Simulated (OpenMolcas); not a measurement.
**Os⁶⁺ among point charges: CASSCF and CASPT2 levels and susceptibility**

How does a field of 4 point charges split the states of Os⁶⁺, and what χT follows?

Method: state-averaged CASSCF and CASPT2, spin-orbit coupling by RASSI with atomic mean-field integrals. Code: OpenMolcas 26.06.

## 1. The atom as given

```
Species                           : Os⁶⁺ (osmium, Z = 76, 70 electrons)
Basis                             : ANO-RCC-VTZP [8s7p5d3f2g1h], 104 functions
Scalar Hamiltonian                : DKH2, point nucleus
Inactive shells                   : 1s 2s 2p 3s 3p 3d 4s 4p 4d 4f 5s 5p
Active space                      : 2 electrons in 5 orbitals (5d)
Some configurations of this space : 5d2
Orbitals                          : optimised for each spin and parity, averaged over all roots
```

Outer shells as boxes (Hund's rule):

5d2
```
5d [↑ ][↑ ][  ][  ][  ]
```

The ion sits among 4 point charges of -2 e arranged as a tetrahedron (Td), 1.99 Å from the ion.

Each step is its own input file, run in one work folder so that later steps find the files of earlier ones. Labels, J, g values, rates, χT and fits are worked out afterwards by a script from the matrices that RASSI stores.

## 2. Basis and integrals

Contents of a.inp:

```
&GATEWAY
Coord
1

Os 0.0 0.0 0.0
Basis=ANO-RCC-VTZP
Group=NoSym
NoMove
AngMom=0.0 0.0 0.0
AMFI
XField
4 Angstrom 0
1.148927 1.148927 1.148927 -2.000000
1.148927 -1.148927 -1.148927 -2.000000
-1.148927 1.148927 -1.148927 -2.000000
-1.148927 -1.148927 1.148927 -2.000000
&SEWARD
```

Run with:

```bash
OMP_NUM_THREADS=1 MOLCAS_MEM=1689 MOLCAS_PROJECT=a pymolcas a.inp > a.log
```

Standard output:

```text
Basis set label: OS.ANO-RCC...8S7P5D3F2G1H.

      Electronic valence basis set:
      ------------------
      Associated Effective Charge  76.000000 au
      Associated Actual Charge     76.000000 au
      Nuclear Model: Point charge

      Shell  nPrim  nBasis  Cartesian Spherical Contaminant
         s      24       8        X
         p      21       7        X
         d      15       5                 X
         f      11       3                 X
         g       4       2                 X
         h       2       1                 X
                  Relativistic Douglas-Kroll-Hess integrals:
                    - DKH order of Hamiltonian: 2
                    - DKH order of Properties : 0
                  Atomic mean-field integrals
```

## 3. Reference wave functions, triplets, 10 roots

Contents of a.inp:

```
&RASSCF
FileOrb=start.orb
Symmetry=1
Spin=3
nActEl=2 0 0
Inactive=34
Ras2=5
CIRoot=10 10 1
SDav=10
CIMx=300
Iter=120 100
PrWF=0.3
OrbListing=Nothing
MaxOrb=0
>>> COPY $Project.JobIph JOB001
```

start.orb holds the contracted functions of the basis, ordered by shell, or the orbitals of the step before.

Standard output, shortened:

```text
[...]
      Number of active orbitals                  5
[...]
      Spin quantum number                      1.0
[...]
      Active orbitals                            5
[...]
      Number of CSFs                            10
      Number of root(s) required                10
[...]
      Convergence after  9 iterations
[...]
      Natural orbitals and occupation numbers for root  1
      sym 1:   0.000000  -0.000000   1.000000  -0.000000   1.000000
      Natural orbitals and occupation numbers for root  2
      sym 1:   0.853619   0.146381   0.853619  -0.000000   0.146381
      Natural orbitals and occupation numbers for root  3
      sym 1:   0.091972   0.908028   0.091972  -0.000000   0.908028
::    RASSCF root number  1 Total energy: -17242.49837109
::    RASSCF root number  2 Total energy: -17242.48339895
::    RASSCF root number  3 Total energy: -17242.48339895
[...]
::    RASSCF root number  7 Total energy: -17242.47202536
::    RASSCF root number  8 Total energy: -17242.41648891
::    RASSCF root number  9 Total energy: -17242.41648891
::    RASSCF root number 10 Total energy: -17242.41648891
```

## 4. Reference wave functions, singlets, 15 roots

Contents of a.inp:

```
&RASSCF
FileOrb=start.orb
Symmetry=1
Spin=1
nActEl=2 0 0
Inactive=34
Ras2=5
CIRoot=15 15 1
SDav=15
CIMx=300
Iter=120 100
PrWF=0.3
OrbListing=Nothing
MaxOrb=0
>>> COPY $Project.JobIph JOB002
```

Run with:

```bash
OMP_NUM_THREADS=1 MOLCAS_MEM=1689 MOLCAS_PROJECT=a pymolcas a.inp > a.log
```

Standard output, shortened:

```text
[...]
      Number of active orbitals                  5
[...]
      Spin quantum number                      0.0
[...]
      Active orbitals                            5
[...]
      Number of CSFs                            15
      Number of root(s) required                15
[...]
      Convergence after  7 iterations
[...]
      Natural orbitals and occupation numbers for root  1
      sym 1:   0.085623   0.007586   0.881304   0.144183   0.881304
      Natural orbitals and occupation numbers for root  2
      sym 1:   0.014079   0.072638   0.881304   0.150675   0.881304
      Natural orbitals and occupation numbers for root  3
      sym 1:   0.590375   0.593601   0.406743   0.000017   0.409264
::    RASSCF root number  1 Total energy: -17242.43465282
::    RASSCF root number  2 Total energy: -17242.43465282
::    RASSCF root number  3 Total energy: -17242.42251575
[...]
::    RASSCF root number 12 Total energy: -17242.38766647
::    RASSCF root number 13 Total energy: -17242.38766647
::    RASSCF root number 14 Total energy: -17242.38766647
::    RASSCF root number 15 Total energy: -17242.26348513
```

## 5. RASSI: spin-orbit coupling between the states

Contents of a.inp:

```
&RASSI
NrOfJobIphs=2 10 15
1 2 3 4 5 6 7 8 9 10
1 2 3 4 5 6 7 8 9 10 11 12 13 14 15
IphNames
JOB001
JOB002
EJob
SpinOrbit
DIPRint=1.0
SOCoupling=1000.0
Subsets=2
Property=9
'ANGMOM' 1 'ANGMOM' 2 'ANGMOM' 3 'MLTPL  1' 1 'MLTPL  1' 2 'MLTPL  1' 3
'AMFI' 1 'AMFI' 2 'AMFI' 3
SOProperty=3
'ANGMOM' 1 'ANGMOM' 2 'ANGMOM' 3
```

Standard output, shortened:

```text
SPIN-FREE ENERGIES:
  (Shifted by EMIN (a.u.) =     -17242.4983710929)
 SF State       Relative EMIN(au)   Rel lowest level(eV)    D:o, cm**(-1)      L_eff
     1             0.0000000000        0.0000000000              0.0000         3.0
     2             0.0149721461        0.4074128506           3286.0062         3.0
     3             0.0149721461        0.4074128506           3286.0062         3.0
     4             0.0149721461        0.4074128506           3286.0062         3.0
     5             0.0263457302        0.7169038402           5782.2194         3.0
     6             0.0263457302        0.7169038402           5782.2194         3.0
     7             0.0263457302        0.7169038402           5782.2194         3.0
    11             0.0637182729        1.7338625354          13984.5445         2.3
    12             0.0637182729        1.7338625354          13984.5445         2.3
    13             0.0758553466        2.0641291356          16648.3242         2.1
[...]
Eigenvalues of complex Hamiltonian:
   -----------------------------------
  (Shifted by EMIN (a.u.) =     -17242.4983710929)
 SO State       Relative EMIN(au)   Rel lowest level(eV)    D:o, cm**(-1)     J-value
     1            -0.0439283443        0.0000000000              0.0000         1.4
     2            -0.0439283443        0.0000000001              0.0000         1.8
     3            -0.0439283443        0.0000000003              0.0000         1.6
     4            -0.0376970982        0.1695608441           1367.6004         1.2
     5            -0.0376970982        0.1695608442           1367.6004         1.9
     6             0.0035070154        1.2907818961          10410.8581         2.4
     7             0.0056951305        1.3503235411          10891.0939         2.4
     8             0.0056951306        1.3503235416          10891.0939         2.4
     9             0.0056951305        1.3503235414          10891.0939         2.4
    10             0.0070718898        1.3877870704          11193.2576         2.6
    11             0.0070718898        1.3877870705          11193.2576         2.4
[...]
```

These steps: 32 s of run time, 1 thread, shared host.

States without spin-orbit coupling:

```csv
state,degeneracy,E (cm-1),free-ion L (%)
3A2,1,0,F (100)
3T2,3,3286,F (100)
3T1,3,5782,F (99)
1E,2,13985,D (87)
1T2,3,16648,D (95)
3T1,3,17971,P (99)
1A1,1,21172,G (99)
1T1,3,22124,G (100)
1E,2,23791,G (87)
1T2,3,24297,G (95)
1A1,1,51552,S (99)
```

With spin-orbit coupling:

```json
{"E (cm-1)": "0.0", "Degeneracy": "3", "Label": "T2", "2S+1": "3"}
{"E (cm-1)": "1368", "Degeneracy": "2", "Label": "E", "2S+1": "3"}
{"E (cm-1)": "10411", "Degeneracy": "1", "Label": "A2", "2S+1": "3"}
{"E (cm-1)": "10891", "Degeneracy": "3", "Label": "T2", "2S+1": "3"}
{"E (cm-1)": "11193", "Degeneracy": "3", "Label": "T1", "2S+1": "3"}
{"E (cm-1)": "17997", "Degeneracy": "1", "Label": "A1", "2S+1": "3"}
{"E (cm-1)": "18133", "Degeneracy": "3", "Label": "T2", "2S+1": "3"}
{"E (cm-1)": "19485", "Degeneracy": "2", "Label": "E", "2S+1": "3"}
{"E (cm-1)": "19944", "Degeneracy": "3", "Label": "T1", "2S+1": "3"}
{"E (cm-1)": "21519", "Degeneracy": "1", "Label": "A1", "2S+1": "3"}
{"E (cm-1)": "21774", "Degeneracy": "2", "Label": "E", "2S+1": "1"}
{"E (cm-1)": "22235", "Degeneracy": "3", "Label": "T2", "2S+1": "3"}
{"E (cm-1)": "25172", "Degeneracy": "3", "Label": "T1", "2S+1": "3"}
{"E (cm-1)": "33294", "Degeneracy": "1", "Label": "A1", "2S+1": "1"}
{"E (cm-1)": "33447", "Degeneracy": "2", "Label": "E", "2S+1": "1"}
{"E (cm-1)": "33934", "Degeneracy": "3", "Label": "T1", "2S+1": "1"}
{"E (cm-1)": "34829", "Degeneracy": "3", "Label": "T2", "2S+1": "1"}
{"E (cm-1)": "36948", "Degeneracy": "2", "Label": "E", "2S+1": "1"}
{"E (cm-1)": "37228", "Degeneracy": "3", "Label": "T2", "2S+1": "1"}
{"E (cm-1)": "64747", "Degeneracy": "1", "Label": "A1", "2S+1": "1"}
```

Powder χT (cm³ K/mol): 0.05 at 2 K, 0.05 at 5 K, 0.05 at 10 K, 0.05 at 20 K, 0.06 at 50 K, 0.08 at 100 K, 0.09 at 150 K, 0.11 at 200 K, 0.12 at 250 K, 0.14 at 300 K.

A ligand-field fit to the states below 45000 cm-1 gives 10Dq = -3249 cm-1, B = 926 cm-1 and C = 3853 cm-1 (C/B = 4.16), with a deviation of 22 cm-1.

Orbitals of the lowest block (energies include the constant potential of the surroundings):

```csv
shell,space,energy (hartree),mean occupation,⟨r²⟩ (bohr²)
1s,inactive,-2724.6553,2.000,0.000402
2s,inactive,-480.9380,2.000,0.00656
2p,inactive,-420.7646,6.000,0.00545
3s,inactive,-114.9629,2.000,0.0428
3p,inactive,-96.8643,6.000,0.0435
3d,inactive,-75.7128,10.000,0.0364
4s,inactive,-26.1777,2.000,0.211
4p,inactive,-20.1001,6.000,0.238
4d,inactive,-12.2198,10.000,0.277
4f,inactive,-3.4528,14.000,0.364
5s,inactive,-4.7106,2.000,1.12
5p,inactive,-2.9580,6.000,1.43
5d,RAS2,,2.000,2.41
```

## 6. CASPT2: IPEA 0.25, imaginary shift 0.1 (closed shells correlated: 4f 5s 5p)

Contents of a.inp:

```
>>> COPY JOB001 $Project.JobIph
&CASPT2
Multistate=10 1 2 3 4 5 6 7 8 9 10
NoMult
Frozen=23
IPEA=0.25
Imaginary=0.1
MaxIter=60
WThr=0.0 0.3 0.05
PrWF=0.5
NoMix
>>> COPY JOB002 $Project.JobIph
&CASPT2
Multistate=15 1 2 3 4 5 6 7 8 9 10 11 12 13 14 15
NoMult
Frozen=23
IPEA=0.25
Imaginary=0.1
MaxIter=60
WThr=0.0 0.3 0.05
PrWF=0.5
NoMix
```

Standard output:

```text
Orbital specifications:
      -----------------------

      Symmetry species                           1
                                                 a
      Frozen orbitals                           23
      Inactive orbitals                         11
      Active orbitals                            5
      Secondary orbitals                        65
      Deleted orbitals                           0
      Number of basis functions                104
Type of calculation                        SS-CASPT2
      Fock operator                              state-specific
      IPEA shift                                 0.25
      Real shift                                 0.00
      Imaginary shift                            0.10
      The input orbitals will be transformed to quasi-canonical
Reference energy:      -17242.4983710929
      E2 (Non-variational):      -1.0108750816
      Shift correction:          -0.0000814548
      E2 (Variational):          -1.0109565364
      Total energy:          -17243.5093276292
      Residual norm:              0.0000001301
      Reference weight:           0.93106
      Contributions to the CASPT2 correlation energy
      Active & Virtual Only:         -0.0038500489
      One Inactive Excited:          -0.1235893800
      Two Inactive Excited:          -0.8834356526
Reference energy:      -17242.4833989468
      E2 (Non-variational):      -1.0128961368
      Shift correction:          -0.0000835309
      E2 (Variational):          -1.0129796677
      Total energy:          -17243.4963786145
      Residual norm:              0.0000001841
      Reference weight:           0.93049
      Contributions to the CASPT2 correlation energy
      Active & Virtual Only:         -0.0041467614
      One Inactive Excited:          -0.1248886815
      Two Inactive Excited:          -0.8838606939
::    CASPT2 Root  1     Total energy: -17243.50932763
::    CASPT2 Root  2     Total energy: -17243.49637861
::    CASPT2 Root  3     Total energy: -17243.49585984
::    CASPT2 Root  4     Total energy: -17243.49633467
::    CASPT2 Root  5     Total energy: -17243.48486420
::    CASPT2 Root  6     Total energy: -17243.48433041
::    CASPT2 Root  7     Total energy: -17243.48531372
::    CASPT2 Root  8     Total energy: -17243.43832568
::    CASPT2 Root  9     Total energy: -17243.43832161
::    CASPT2 Root 10     Total energy: -17243.43868918
Orbital specifications:
      -----------------------

      Symmetry species                           1
                                                 a
      Frozen orbitals                           23
      Inactive orbitals                         11
      Active orbitals                            5
      Secondary orbitals                        65
      Deleted orbitals                           0
      Number of basis functions                104
Type of calculation                        SS-CASPT2
      Fock operator                              state-specific
      IPEA shift                                 0.25
      Real shift                                 0.00
      Imaginary shift                            0.10
      The input orbitals will be transformed to quasi-canonical
Reference energy:      -17242.4346528200
      E2 (Non-variational):      -1.0235188522
      Shift correction:          -0.0001355971
      E2 (Variational):          -1.0236544493
      Total energy:          -17243.4583072693
      Residual norm:              0.0000003375
      Reference weight:           0.92590
      Contributions to the CASPT2 correlation energy
      Active & Virtual Only:         -0.0137376648
      One Inactive Excited:          -0.1217900688
      Two Inactive Excited:          -0.8879911187
Reference energy:      -17242.4346528200
      E2 (Non-variational):      -1.0235003064
      Shift correction:          -0.0001355847
      E2 (Variational):          -1.0236358911
      Total energy:          -17243.4582887110
      Residual norm:              0.0000003377
      Reference weight:           0.92591
      Contributions to the CASPT2 correlation energy
      Active & Virtual Only:         -0.0137376643
      One Inactive Excited:          -0.1217894604
      Two Inactive Excited:          -0.8879731817
::    CASPT2 Root  1     Total energy: -17243.45830727
::    CASPT2 Root  2     Total energy: -17243.45828871
::    CASPT2 Root  3     Total energy: -17243.44888527
::    CASPT2 Root  4     Total energy: -17243.44857566
::    CASPT2 Root  5     Total energy: -17243.44903454
::    CASPT2 Root  6     Total energy: -17243.42629199
::    CASPT2 Root  7     Total energy: -17243.41978083
::    CASPT2 Root  8     Total energy: -17243.42187588
::    CASPT2 Root  9     Total energy: -17243.42187997
::    CASPT2 Root 10     Total energy: -17243.41302888
::    CASPT2 Root 11     Total energy: -17243.41300898
::    CASPT2 Root 12     Total energy: -17243.41136577
::    CASPT2 Root 13     Total energy: -17243.41154602
::    CASPT2 Root 14     Total energy: -17243.41133077
::    CASPT2 Root 15     Total energy: -17243.30479896
```

Time for this run: 80 s (1 thread, shared host).

SS-CASPT2: lowest energy less the reference's lowest, -1.0110 hartree; reference weights 0.923 to 0.931.

States without spin-orbit coupling:

```csv
state,degeneracy,E (cm-1),free-ion L (%)
3A2,1,0,F (100)
3T2,3,2883,F (100)
3T1,3,5375,F (99)
1E,2,11200,D (87)
1T2,3,13277,D (95)
3T1,3,15557,P (99)
1A1,1,18224,G (99)
1T1,3,19346,G (100)
1E,2,21137,G (87)
1T2,3,21490,G (95)
1A1,1,44889,S (99)
```

With spin-orbit coupling:

```csv
E (cm-1),Degeneracy,Label,2S+1
0,3,T2,3
1200,2,E,3
10570,1,A2,3
11170,3,T2,3
11350,3,T1,3
16210,1,A1,3
18110,3,T2,3
19240,2,E,3
19670,3,T1,3
20000,2,E,3
20140,3,T2,3
20680,1,A1,3
23330,3,T1,3
31480,1,A1,1
31650,2,E,1
32150,3,T1,1
32780,3,T2,1
35080,2,E,1
35090,3,T2,1
59010,1,A1,1
```

Powder χT (cm³ K/mol): 0.06 at 2 K, 0.06 at 5 K, 0.06 at 10 K, 0.06 at 20 K, 0.07 at 50 K, 0.09 at 100 K, 0.11 at 150 K, 0.13 at 200 K, 0.14 at 250 K, 0.16 at 300 K.

## 7. The methods side by side

A. CASSCF
B. SS-CASPT2, IPEA 0.25, imaginary shift 0.1 (closed shells correlated: 4f 5s 5p)

```csv
method,ground state,first state of that spin (cm-1),first gap with spin-orbit (cm-1),χT at 300 K
A,3A2,3T2 3286,1367.6,0.14
B,3A2,3T2 2883,1195.6,0.16
```

## 8. Results

```
                                            quantity                                                                           value
                                              method  SS-CASPT2, IPEA 0.25, imaginary shift 0.1 (closed shells correlated: 4f 5s 5p)
                              spin-free ground state                                                 3A2, 1-fold in its orbital part
first state of the same spin within the active space                                                                3T2 at 2880 cm⁻¹
                                        lowest level                                                                       3-fold T2
                                          next level                                                                     1195.6 cm⁻¹
                                         χT at 300 K                                                                  0.16 cm³ K/mol
                           effective moment at 300 K                                                                         1.14 μB
```

Cost by method:

```csv
method,time of its own steps,time with the reference
A. CASSCF,32 s,32 s
"B. SS-CASPT2, IPEA 0.25, imaginary shift 0.1, +4f 5s 5p",80 s,1.9 min
```

Times are of one thread on a shared host.

In words: The spin-free ground state (3A2) comes to 100 % from free-ion F terms and keeps the highest spin of the shell. χT at 300 K is 0.16, against 1.00 cm³ K/mol for the spin alone, so spin-orbit coupling lowers it. CASPT2 does not keep the components of a term degenerate, and the means are used. The field of point charges can differ much from that of real complexes. This is an electrostatic model: the charges have no orbitals.

Of two timed runs behind this, the shorter needed 32 s of wall time and the longer 80 s, on one thread (processor not recorded).
